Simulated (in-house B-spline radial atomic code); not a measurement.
# Mt⁶⁹⁺: excited configurations

Wanted: excitation energies of Mt⁶⁹⁺ as differences of total energies (ΔSCF).

Method: Dirac-Hartree-Fock, average of configuration, Fermi nucleus, basis-set limit. Code: in-house B-spline radial atomic code version 1.

### 1 The system

- element: meitnerium (Z = 109)
- charge: +69
- electrons: 40
- configuration: [Kr] 4d4
- Hamiltonian: Dirac-Coulomb
- nucleus: Fermi, rms radius 6.020 fm

Outer shells as boxes (Hund's rule):

[Kr] 4d4
```
[Kr] core
4d [↑ ][↑ ][↑ ][↑ ][  ]
```

The boxes draw the filling by Hund's rule, which heavy ions in jj coupling don't follow; these runs average over all states of the configuration.

Input settings:

```ini
Z = 109
electrons = 40.0
configuration = [Kr] 4d4
hamiltonian = dirac
method = hf
spin_polarised = False
nucleus = fermi
rms_radius = 6.019619753085271
mass_number = 277
atomic_mass = 277.153525
speed_of_light = 137.035999084
```

This reference run was done before. Its total energy is -39738.594151 hartree, and its levels are (the highest eight at most):

```tsv
orbital	occupation	energy (eV)	<r> (bohr)
3p3/2	4	-11095.1	0.1242
3d3/2	4	-10383.5	0.1061
3d5/2	6	-9971.98	0.1121
4s1/2	2	-6497.48	0.2250
4p1/2	2	-6267.02	0.2195
4p3/2	4	-5484.61	0.2510
4d3/2	1.6	-5168.71	0.2380
4d5/2	2.4	-5027.48	0.2461
```

### 2 Configuration [Kr] 4d3 5s1

Settings: those of step 1 with these lines changed.

```diff
@@ -2,3 +2,3 @@
 electrons = 40.0
-configuration = [Kr] 4d4
+configuration = [Kr] 4d3 5s1
 hamiltonian = dirac
```

From the run's result record (rounded, not every field):

```text
{
  "status": "converged",
  "iterations": 8,
  "energy [hartree]": {"total": -39688.713705, "kinetic": 56490.981137, "nuclear": -102265.339929, "coulomb": 6539.35437298, "exact_exchange": -453.709285463},
  "breit [hartree]": {"gaunt": 76.05588, "retardation": -7.537119, "frequency_dependence": -2.261215},
  "qed [hartree]": {"self_energy": 75.05259, "uehling": -25.38525, "wichmann_kroll": 1.578105},
  "recoil [hartree]": 0.04204555,
  "total_with_corrections [hartree]": -39571.1686742,
  "orbitals [hartree, bohr; first row names the columns]": [
    ["name", "occ", "eps", "<r>"],
    ["1s1/2", 2.0, -6733.2571, 0.010342],
    ["2s1/2", 2.0, -1487.1494, 0.042403],
    ["2p1/2", 2.0, -1448.7732, 0.033225],
    ["2p3/2", 4.0, -1106.4495, 0.045997],
    ["3s1/2", 2.0, -511.92705, 0.11073],
    ["3p1/2", 2.0, -494.37647, 0.10267],
    ["3p3/2", 4.0, -409.09032, 0.12413],
    ["3d3/2", 4.0, -382.99612, 0.10607],
    ["3d5/2", 6.0, -367.84886, 0.11199],
    ["4s1/2", 2.0, -239.70838, 0.22456],
    ["4p1/2", 2.0, -231.1539, 0.21909],
    ["4p3/2", 4.0, -202.28336, 0.25061],
    ["4d3/2", 1.2, -190.82608, 0.23741],
    ["4d5/2", 1.8, -185.61049, 0.24545],
    ["5s1/2", 1.0, -136.91712, 0.385]
  ],
  "sum_r [bohr^k]": {"-1": 938.8871, "1": 5.376895, "2": 1.160126},
  "energy_minus_base [hartree]": 49.8804457,
  "energy_minus_base_with_corrections [hartree]": 49.9793322
}
```

Run time: 0.75 s. Hardware: 1 thread, shared host.

energy_minus_base is the energy less that of the reference run.

### 3 Configuration [Ar] 3d9 4s2 4p6 4d4 6f1

Settings: those of step 2 with these lines changed.

```diff
@@ -2,3 +2,3 @@
 electrons = 40.0
-configuration = [Kr] 4d3 5s1
+configuration = [Ar] 3d9 4s2 4p6 4d4 6f1
 hamiltonian = dirac
```

From the record:

```text
{
  "status": "converged",
  "iterations": 8,
  "energy [hartree]": {"total": -39439.1575434, "kinetic": 56195.773192, "nuclear": -101579.377608, "coulomb": 6387.0643403, "exact_exchange": -442.617467392},
  "breit [hartree]": {"gaunt": 75.44806, "retardation": -7.470528, "frequency_dependence": -2.263105},
  "qed [hartree]": {"self_energy": 74.90588, "uehling": -25.33257, "wichmann_kroll": 1.575197},
  "recoil [hartree]": 0.04197941,
  "total_with_corrections [hartree]": -39322.2526229,
  "orbitals [hartree, bohr; first row names the columns]": [
    ["name", "occ", "eps", "<r>"],
    ["1s1/2", 2.0, -6739.1406, 0.010342],
    ["2s1/2", 2.0, -1492.6172, 0.042391],
    ["2p1/2", 2.0, -1454.3903, 0.033213],
    ["2p3/2", 4.0, -1111.8486, 0.045968],
    ["3s1/2", 2.0, -515.60909, 0.1105],
    ["3p1/2", 2.0, -498.22141, 0.10241],
    ["3p3/2", 4.0, -412.44675, 0.12376],
    ["3d3/2", 3.6, -387.08825, 0.10561],
    ["3d5/2", 5.4, -371.81188, 0.1115],
    ["4s1/2", 2.0, -241.5898, 0.22375],
    ["4p1/2", 2.0, -233.21136, 0.21815],
    ["4p3/2", 4.0, -204.03958, 0.24938],
    ["4d3/2", 1.6, -192.61214, 0.23612],
    ["4d5/2", 2.4, -187.32197, 0.24414],
    ["6f5/2", 0.42857, -73.014716, 0.63251],
    ["6f7/2", 0.57143, -72.564637, 0.63727]
  ],
  "sum_r [bohr^k]": {"-1": 932.5923, "1": 5.739187, "2": 1.496138},
  "energy_minus_base [hartree]": 299.436607,
  "energy_minus_base_with_corrections [hartree]": 298.895384
}
```

Wall time 1.1 s (1 thread, shared host).

### 4 [Ar] 3d10 4s2 4p5 4d4 8d1

Settings: those of step 3 with these lines changed.

```diff
@@ -2,3 +2,3 @@
 electrons = 40.0
-configuration = [Ar] 3d9 4s2 4p6 4d4 6f1
+configuration = [Ar] 3d10 4s2 4p5 4d4 8d1
 hamiltonian = dirac
```

From the record:

```text
{
  "status": "converged",
  "iterations": 8,
  "energy [hartree]": {"total": -39569.2637739, "kinetic": 56281.939284, "nuclear": -101861.75865, "coulomb": 6459.77421486, "exact_exchange": -449.218623105},
  "breit [hartree]": {"gaunt": 75.68162, "retardation": -7.490308, "frequency_dependence": -2.245755},
  "qed [hartree]": {"self_energy": 74.81288, "uehling": -25.30834, "wichmann_kroll": 1.573448},
  "recoil [hartree]": 0.04197713,
  "total_with_corrections [hartree]": -39452.1982571,
  "orbitals [hartree, bohr; first row names the columns]": [
    ["name", "occ", "eps", "<r>"],
    ["1s1/2", 2.0, -6736.1928, 0.010342],
    ["2s1/2", 2.0, -1489.3268, 0.042399],
    ["2p1/2", 2.0, -1451.0988, 0.033221],
    ["2p3/2", 4.0, -1108.6098, 0.045993],
    ["3s1/2", 2.0, -513.77854, 0.11073],
    ["3p1/2", 2.0, -496.26799, 0.10272],
    ["3p3/2", 4.0, -410.93772, 0.12422],
    ["3d3/2", 4.0, -384.93857, 0.10602],
    ["3d5/2", 6.0, -369.77906, 0.11195],
    ["4s1/2", 2.0, -241.08452, 0.2244],
    ["4p1/2", 1.6667, -232.88192, 0.21881],
    ["4p3/2", 3.3333, -203.96231, 0.25004],
    ["4d3/2", 1.6, -192.34291, 0.23708],
    ["4d5/2", 2.4, -187.11088, 0.24504],
    ["8d3/2", 0.4, -42.078807, 1.2057],
    ["8d5/2", 0.6, -41.555697, 1.2214]
  ],
  "sum_r [bohr^k]": {"-1": 935.1824, "1": 6.204949, "2": 2.648594},
  "energy_minus_base [hartree]": 169.330377,
  "energy_minus_base_with_corrections [hartree]": 168.949749
}
```

Wall time 0.94 s (1 thread, shared host).

### 5 Run with [Ar] 3d10 4s2 4p5 4d4 6f1

Settings: those of step 4 with these lines changed.

```diff
@@ -2,3 +2,3 @@
 electrons = 40.0
-configuration = [Ar] 3d10 4s2 4p5 4d4 8d1
+configuration = [Ar] 3d10 4s2 4p5 4d4 6f1
 hamiltonian = dirac
```

From the record:

```text
{
  "status": "converged",
  "iterations": 8,
  "energy [hartree]": {"total": -39600.0739487, "kinetic": 56312.0459303, "nuclear": -101956.384125, "coulomb": 6493.72622851, "exact_exchange": -449.46198287},
  "breit [hartree]": {"gaunt": 75.6811, "retardation": -7.491627, "frequency_dependence": -2.245268},
  "qed [hartree]": {"self_energy": 74.81036, "uehling": -25.30798, "wichmann_kroll": 1.573425},
  "recoil [hartree]": 0.04201401,
  "total_with_corrections [hartree]": -39483.0119154,
  "orbitals [hartree, bohr; first row names the columns]": [
    ["name", "occ", "eps", "<r>"],
    ["1s1/2", 2.0, -6735.3203, 0.010342],
    ["2s1/2", 2.0, -1488.4287, 0.042399],
    ["2p1/2", 2.0, -1450.2081, 0.033221],
    ["2p3/2", 4.0, -1107.7084, 0.045992],
    ["3s1/2", 2.0, -512.87872, 0.11073],
    ["3p1/2", 2.0, -495.36621, 0.10273],
    ["3p3/2", 4.0, -410.05028, 0.12424],
    ["3d3/2", 4.0, -384.04067, 0.10603],
    ["3d5/2", 6.0, -368.88344, 0.11196],
    ["4s1/2", 2.0, -240.28398, 0.22448],
    ["4p1/2", 1.6667, -232.077, 0.21889],
    ["4p3/2", 3.3333, -203.18698, 0.25016],
    ["4d3/2", 1.6, -191.55474, 0.23722],
    ["4d5/2", 2.4, -186.32949, 0.24519],
    ["6f5/2", 0.42857, -72.830934, 0.63418],
    ["6f7/2", 0.57143, -72.385863, 0.63892]
  ],
  "sum_r [bohr^k]": {"-1": 936.0506, "1": 5.628205, "2": 1.45461},
  "energy_minus_base [hartree]": 138.520202,
  "energy_minus_base_with_corrections [hartree]": 138.136091
}
```

Run time: 1.1 s. Hardware: 1 thread, shared host.

### 6 Configuration [Kr] 4d3 8d1

Settings: those of step 5 with these lines changed.

```diff
@@ -2,3 +2,3 @@
 electrons = 40.0
-configuration = [Ar] 3d10 4s2 4p5 4d4 6f1
+configuration = [Kr] 4d3 8d1
 hamiltonian = dirac
```

From the record:

```text
{
  "status": "converged",
  "iterations": 8,
  "energy [hartree]": {"total": -39593.5679775, "kinetic": 56347.10503, "nuclear": -101952.9628, "coulomb": 6464.79114274, "exact_exchange": -452.501349831},
  "breit [hartree]": {"gaunt": 75.89745, "retardation": -7.515472, "frequency_dependence": -2.264845},
  "qed [hartree]": {"self_energy": 74.88368, "uehling": -25.32278, "wichmann_kroll": 1.574593},
  "recoil [hartree]": 0.04194971,
  "total_with_corrections [hartree]": -39476.2733992,
  "orbitals [hartree, bohr; first row names the columns]": [
    ["name", "occ", "eps", "<r>"],
    ["1s1/2", 2.0, -6735.6114, 0.010342],
    ["2s1/2", 2.0, -1489.2266, 0.042402],
    ["2p1/2", 2.0, -1450.9406, 0.033223],
    ["2p3/2", 4.0, -1108.5456, 0.045993],
    ["3s1/2", 2.0, -513.78995, 0.11072],
    ["3p1/2", 2.0, -496.30275, 0.10264],
    ["3p3/2", 4.0, -410.96303, 0.12408],
    ["3d3/2", 4.0, -384.91616, 0.10602],
    ["3d5/2", 6.0, -369.7544, 0.11195],
    ["4s1/2", 2.0, -241.28173, 0.22442],
    ["4p1/2", 2.0, -232.8049, 0.21889],
    ["4p3/2", 4.0, -203.85989, 0.25021],
    ["4d3/2", 1.2, -192.45221, 0.23704],
    ["4d5/2", 1.8, -187.2175, 0.24504],
    ["8d3/2", 0.4, -42.07707, 1.2057],
    ["8d5/2", 0.6, -41.553834, 1.2215]
  ],
  "sum_r [bohr^k]": {"-1": 936.0195, "1": 6.20289, "2": 2.647271},
  "energy_minus_base [hartree]": 145.026173,
  "energy_minus_base_with_corrections [hartree]": 144.874607
}
```

Run time: 0.88 s. Hardware: 1 thread, shared host.

### 7 The excitation energies

| net move | configuration | energy above the reference (eV) | with Breit, QED, recoil (eV) | largest <r> (bohr) |
| --- | --- | --- | --- | --- |
| 4d → 5s | [Kr] 4d3 5s1 | 1357.32 | 1360.01 | 0.385 |
| 4p → 6f | [Ar] 3d10 4s2 4p5 4d4 6f1 | 3769.33 | 3758.87 | 0.639 |
| 4d → 8d | [Kr] 4d3 8d1 | 3946.36 | 3942.24 | 1.22 |
| 4p → 8d | [Ar] 3d10 4s2 4p5 4d4 8d1 | 4607.71 | 4597.36 | 1.22 |
| 3d → 6f | [Ar] 3d9 4s2 4p6 4d4 6f1 | 8148.09 | 8133.36 | 0.637 |

Quantum defects of the promoted electron, δ = n − ζ/√(−2ε) with ζ = 70 and ε its orbital energy in hartree:

| promotion | δ |
| --- | --- |
| 4d → 5s | 0.770 |
| 4p → 6f | 0.190 |
| 4d → 8d | 0.341 |
| 4p → 8d | 0.341 |
| 3d → 6f | 0.197 |

At the bottom stands 4d → 5s (1357.32 eV), at the top 3d → 6f (8148.09 eV). 1 of them lies more than 2 % above the ionisation threshold that Koopmans' theorem gives (5027.48 eV), where such states can decay by emitting an electron. Of those tabulated, the defect is largest for 5s (0.77) and least for 6f (0.19); at this charge much of the defect is relativistic. Two partly filled shells share a symmetry and can mix in the average, which may lower the energy, for: 4d → 8d; 4p → 8d; 3d → 6f. These are averages over configurations, without correlation, not spectroscopic levels.
